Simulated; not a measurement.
# ZnCu: stress in a strained cell

ZnCu is deformed so: equal xx and yy strain of +1 %. What stress and forces result, by LAPW, PAW and all-electron datasets made for the crystal?

Method: DFT PBEsol, scalar-relativistic.

**1. The structure to begin with**

It takes space group Pm-3m (No. 221, cubic). Conventional cell: a = 2.945 Å, b = 2.945 Å, c = 2.945 Å, α = 90.00°, β = 90.00°, γ = 90.00°. Zn (site symmetry m-3m) is surrounded by 8 Cu at 2.55 Å. Cu (site symmetry m-3m) is surrounded by 8 Zn at 2.55 Å.

Coordinates:

```xyz
2
Lattice="2.9450 0.0000 0.0000 0.0000 2.9450 0.0000 0.0000 0.0000 2.9450" Properties=species:S:1:pos:R:3 pbc="T T T"
Zn    1.4725    1.4725    1.4725
Cu    0.0000    0.0000    0.0000
```

Atoms are numbered in the order of the input: Zn1, Cu2.

**2. The deformed structure**

Space group Pm-3m before, P4/mmm after.

**3. All-electron LAPW**

input.yaml reads:

```yaml
crystal:
  lattice:
    - [2.97445, 0.0, 0.0]
    - [0.0, 2.97445, 0.0]
    - [0.0, 0.0, 2.945]
  atoms:
    - { symbol: Zn, position: [0.5, 0.5, 0.5] }
    - { symbol: Cu, position: [0.0, 0.0, 0.0] }
kpoints:
  mp_grid: { grid: [14, 14, 14] }
  band_path:
    path:
      - [0.0, 0.0, 0.0]
      - [0.0, 0.5, 0.0]
      - [0.5, 0.5, 0.0]
      - [0.0, 0.0, 0.0]
      - [0.0, 0.0, 0.5]
      - [0.0, 0.5, 0.5]
      - [0.5, 0.5, 0.5]
      - [0.0, 0.0, 0.5]
      - [0.0, 0.5, 0.0]
    npoints: 5
scf:
  occupations: { method: fermi_dirac, width: 0.05 }
hamiltonian:
  xc: pbesol
  pseudopotentials: { kind: all_electron, lapw: { basis_error: 0.0005 } }
output:
  forces: true
  stress: true
  eigenvalues: true
```

Command:

```bash
$ dft run input.yaml --threads 1 --pin off --max-ram 3072MiB --backend cpu --events-out ev --progress --plain --runs-dir out
```

Standard output, cut to the lines that bear on the results:

```text
LAPW: plane waves up to 9.069 Å⁻¹, error target 5.0e-4 eV per atom; small_component_spin mean_spin; Cu in spheres of 1.285 Å, 19 of its electrons in bands, Dirac shells []; Zn in spheres of 1.283 Å, 20 of its electrons in bands, Dirac shells []
[...]
Pseudopotentials: kind: all_electron
Pseudopotential: Zn, LAPW, valence charge 20, Koelling and Harmon's equation, gaussian nucleus
Pseudopotential: Cu, LAPW, valence charge 19, Koelling and Harmon's equation, gaussian nucleus
Functional definition: PBEsol
[...]
Crystal: 2 atoms, lattice volume = 26.055 Å³
Basis set: ecut = 313.39257560839826 eV, 341 PW (Γ), exchange–correlation at level 2
Bands: 24, of which v1, the nominal top of the filled ones, is band 20 counted from 1 (19 counted from 0)
Symmetry: 16 space group operations
Space group: P4/mmm (ITA 123), of the structure as read, at distance tolerance 3.0e-5 Å
k-points: 288 of 2744
[...]
SCF iter   1: F=—  HF=-93834.166327 eV  |F-HF|=—  |Δ(HF+E_count)|=         —  Δρ=4.49e-2  dr2=4.34e-1  ethr=1.11e-3  ⟨swp⟩=2.1  Hψ=43997  notcnv=0
[...]
SCF iter  10: F=-93832.988423 eV  HF=-93832.988423 eV  |F-HF|=8.29e-10  |Δ(HF+E_count)|=   2.46e-8  Δρ=6.68e-7  dr2=1.62e-10  ethr=5.56e-11  ⟨swp⟩=2.0  Hψ=19587  notcnv=0
[...]
NSCF: frozen V_eff on 41 k-points
SCF converged after 10 iterations
Free energy (F): -93832.988423 eV
[...]
E sigma→0 (E₀):  -93832.986833 eV
Entropy (-TS):   -0.003179 eV (-1.590 meV/atom)
Fermi energy:    15.556446 eV
[...]
--- Forces (eV/Å), atoms counted from 1 ---
  atom   1  Zn     0.00000000    -0.00000000     0.00000000
  atom   2  Cu     0.00000000     0.00000000     0.00000000
[...]
--- Stress (GPa, compression-positive) ---
       -7.056664       0.000000       0.000000
        0.000000      -7.056664       0.000000
        0.000000       0.000000      -6.529609
  P = ⅓ Tr σ = -6.8810 GPa (-68.810 kbar)
--- Band table (eV; the first three rows and the last of 288) ---
  k-point 0: bands = ["-110.3434", "-97.0687", "-64.6573", "-64.6573", "-64.6566", "-54.5948", "-54.5948", "-54.5901", "5.3182", "7.8256", "7.8305", "8.4910", "8.5041", "8.5041", "12.0539", "12.0676", "12.8824", "12.8941", "12.8941", "21.5187", "21.5187", "21.8634", "26.5715", "26.7062"]
[...]
```

Run time: 95 s. Hardware: 1 thread of Arm Neoverse V1, shared host; peak memory 0.96 GiB.

This run gives: pressure -6.88 GPa; no gap.

**4. Frozen-core PAW**

input.yaml reads:

```yaml
crystal:
  lattice:
    - [2.97445, 0.0, 0.0]
    - [0.0, 2.97445, 0.0]
    - [0.0, 0.0, 2.945]
  atoms:
    - { symbol: Zn, position: [0.5, 0.5, 0.5] }
    - { symbol: Cu, position: [0.0, 0.0, 0.0] }
kpoints:
  mp_grid: { grid: [14, 14, 14] }
scf:
  occupations: { method: fermi_dirac, width: 0.05 }
hamiltonian:
  xc: pbesol
  pseudopotentials: { kind: paw }
output:
  forces: true
  stress: true
  eigenvalues: true
  efg: { contact_densities: true }
```

Command:

```bash
$ dft run input.yaml --threads 1 --pin off --max-ram 3072MiB --backend cpu --events-out ev --progress --plain --runs-dir out
```

Standard output, cut to the lines that bear on the results:

```text
[...]
Pseudopotentials: kind: paw
Pseudopotential: Zn, paw, valence charge 12, recommended cutoff 420 eV (normal)
Pseudopotential: Cu, paw, valence charge 19, recommended cutoff 420 eV (normal)
[... 1 set-up line as earlier in the session ...]
[...]
Crystal: 2 atoms, lattice volume = 26.055 Å³
Basis set: ecut = 420 eV, 485 PW (Γ), exchange–correlation on 40×40×40 points (8 copies of the dense FFT grid, shifted against one another)
Bands: 20, of which v1, the nominal top of the filled ones, is band 16 counted from 1 (15 counted from 0)
[... 2 set-up lines as earlier in the session ...]
k-points: 288 of 2744
[...]
SCF iter   1: F=—  HF=-9869.860028 eV  |F-HF|=—  |Δ(HF+E_count)|=         —  Δρ=1.37e-2  dr2=2.67e-2  ethr=1.77e-3  ⟨swp⟩=5.7  Hψ=24706  notcnv=0
[...]
  atom   1  Zn     0.00000000    -0.00000000     0.00000000
  atom   2  Cu    -0.00000000     0.00000000     0.00000000
[...]
--- Stress (GPa, compression-positive) ---
       -7.056199       0.000000       0.000000
        0.000000      -7.056199       0.000000
        0.000000       0.000000      -6.529888
  P = ⅓ Tr σ = -6.8808 GPa (-68.808 kbar)
--- PAW observables at the nuclei: V_zz in 10²¹ V/m², potentials from the cell's mean, atoms counted from 1 ---
  atom   1  Zn V_zz =    -0.124163   η = 0.0000   by run symmetry: allowed
            electrostatic potential = -3948.316069 V   contact ρ = 166276.460538 e/Å³
  atom   2  Cu V_zz =    -0.229971   η = 0.0000   by run symmetry: allowed
            electrostatic potential = -3760.104842 V   contact ρ = 147253.395892 e/Å³
--- Band table (eV; the first three rows and the last of 288) ---
  k-point 0: bands = ["-98.6586", "-56.1816", "-56.1816", "-56.1766", "3.7301", "6.2308", "6.2357", "6.8936", "6.9067", "6.9067", "10.4665", "10.4800", "11.2949", "11.3068", "11.3068", "19.9313", "19.9313", "20.2758", "24.9912", "25.1245"]
[...]
```

Run time: 9.7 s. Hardware: 1 thread of Arm Neoverse V1, shared host; peak memory 0.45 GiB.

Read from it: pressure -6.88 GPa; no gap; Vzz Zn1 -0.12 (η = 0.00), Cu2 -0.23 (η = 0.00) (10²¹ V/m²).

**5. Datasets made for this crystal**

Changes to input.yaml since step 4:

```diff
@@ -14,3 +14,3 @@
   xc: pbesol
-  pseudopotentials: { kind: paw }
+  pseudopotentials: { kind: all_electron, datasets: crystal }
 output:
```

Command:

```bash
$ dft run input.yaml --threads 1 --pin off --max-ram 3072MiB --backend cpu --events-out ev --progress --plain --runs-dir out
```

Standard output, cut to the lines that bear on the results:

```text
[...]
[... 1 set-up line as earlier in the session ...]
Pseudopotential: Zn, paw, valence charge 20, recommended cutoff 300 eV (normal), Koelling and Harmon's equation, gaussian nucleus
Pseudopotential: Cu, paw, valence charge 11, recommended cutoff 300 eV (normal), Koelling and Harmon's equation, gaussian nucleus
[... 1 set-up line as earlier in the session ...]
[...]
Crystal: 2 atoms, lattice volume = 26.055 Å³
Basis set: ecut = 300 eV, 305 PW (Γ), exchange–correlation on 36×36×36 points (8 copies of the dense FFT grid, shifted against one another)
Bands: 16, of which v1, the nominal top of the filled ones, is band 12 counted from 1 (11 counted from 0)
[... 2 set-up lines as earlier in the session ...]
k-points: 288 of 2744
[...]
  atom   1  Zn     0.00000000    -0.00000000     0.00000000
  atom   2  Cu    -0.00000000     0.00000000     0.00000000
[...]
--- Stress (GPa, compression-positive) ---
       -7.046815       0.000000       0.000000
        0.000000      -7.046815       0.000000
        0.000000       0.000000      -6.520048
  P = ⅓ Tr σ = -6.8712 GPa (-68.712 kbar)
  It holds what live shells' own plane waves past their cutoff add
--- PAW observables at the nuclei: V_zz in 10²¹ V/m², potentials from the cell's mean, atoms counted from 1 ---
  atom   1  Zn V_zz =    -0.112837   η = 0.0000   by run symmetry: allowed
            electrostatic potential = -3946.758336 V   contact ρ = 166346.361626 e/Å³
  atom   2  Cu V_zz =    -0.223826   η = 0.0000   by run symmetry: allowed
            electrostatic potential = -3758.625448 V   contact ρ = 147323.772521 e/Å³
--- Band table (eV; the first three rows and the last of 288) ---
  k-point 0: bands = ["5.3182", "7.8256", "7.8305", "8.4911", "8.5042", "8.5042", "12.0538", "12.0675", "12.8826", "12.8942", "12.8942", "21.5187", "21.5187", "21.8634"]
[...]
```

Wall time 79 s (1 thread of Arm Neoverse V1, shared host); peak memory 0.79 GiB.

This run gives: pressure -6.87 GPa; no gap; Vzz Zn1 -0.11 (η = 0.00), Cu2 -0.22 (η = 0.00) (10²¹ V/m²).

**6. Stress and forces compared**

Stress (GPa, compression positive):

| method | xx | yy | zz | yz | xz | xy |
| --- | --- | --- | --- | --- | --- | --- |
| LAPW | -7.06 | -7.06 | -6.53 | 0.00 | 0.00 | 0.00 |
| PAW | -7.06 | -7.06 | -6.53 | 0.00 | 0.00 | 0.00 |
| crystal datasets | -7.05 | -7.05 | -6.52 | 0.00 | 0.00 | 0.00 |

```
          method  pressure (GPa)  Vzz Zn1 (10²¹ V/m²)  Vzz Cu2 (10²¹ V/m²)  SCF cycles, all passes
            LAPW           -6.88                    –                    –                      10
             PAW           -6.88                -0.12                -0.23                       6
crystal datasets           -6.87                -0.11                -0.22                      11
```

**7. Outcome**

| quantity | value |
| --- | --- |
| pressure | LAPW -6.88, PAW -6.88, crystal datasets -6.87 GPa |
| largest shear or deviatoric stress (LAPW) | 0.35 GPa |

**Reading.** The largest part of the stress beyond the pressure is 0.35 GPa in size, in the zz component; the atoms are carried along and not relaxed. No run of the undeformed cell stands beside it, so the pressure holds what the given cell had before the change. PAW: stress within 0.01 GPa of LAPW. Crystal datasets: stress within 0.01 GPa of LAPW.
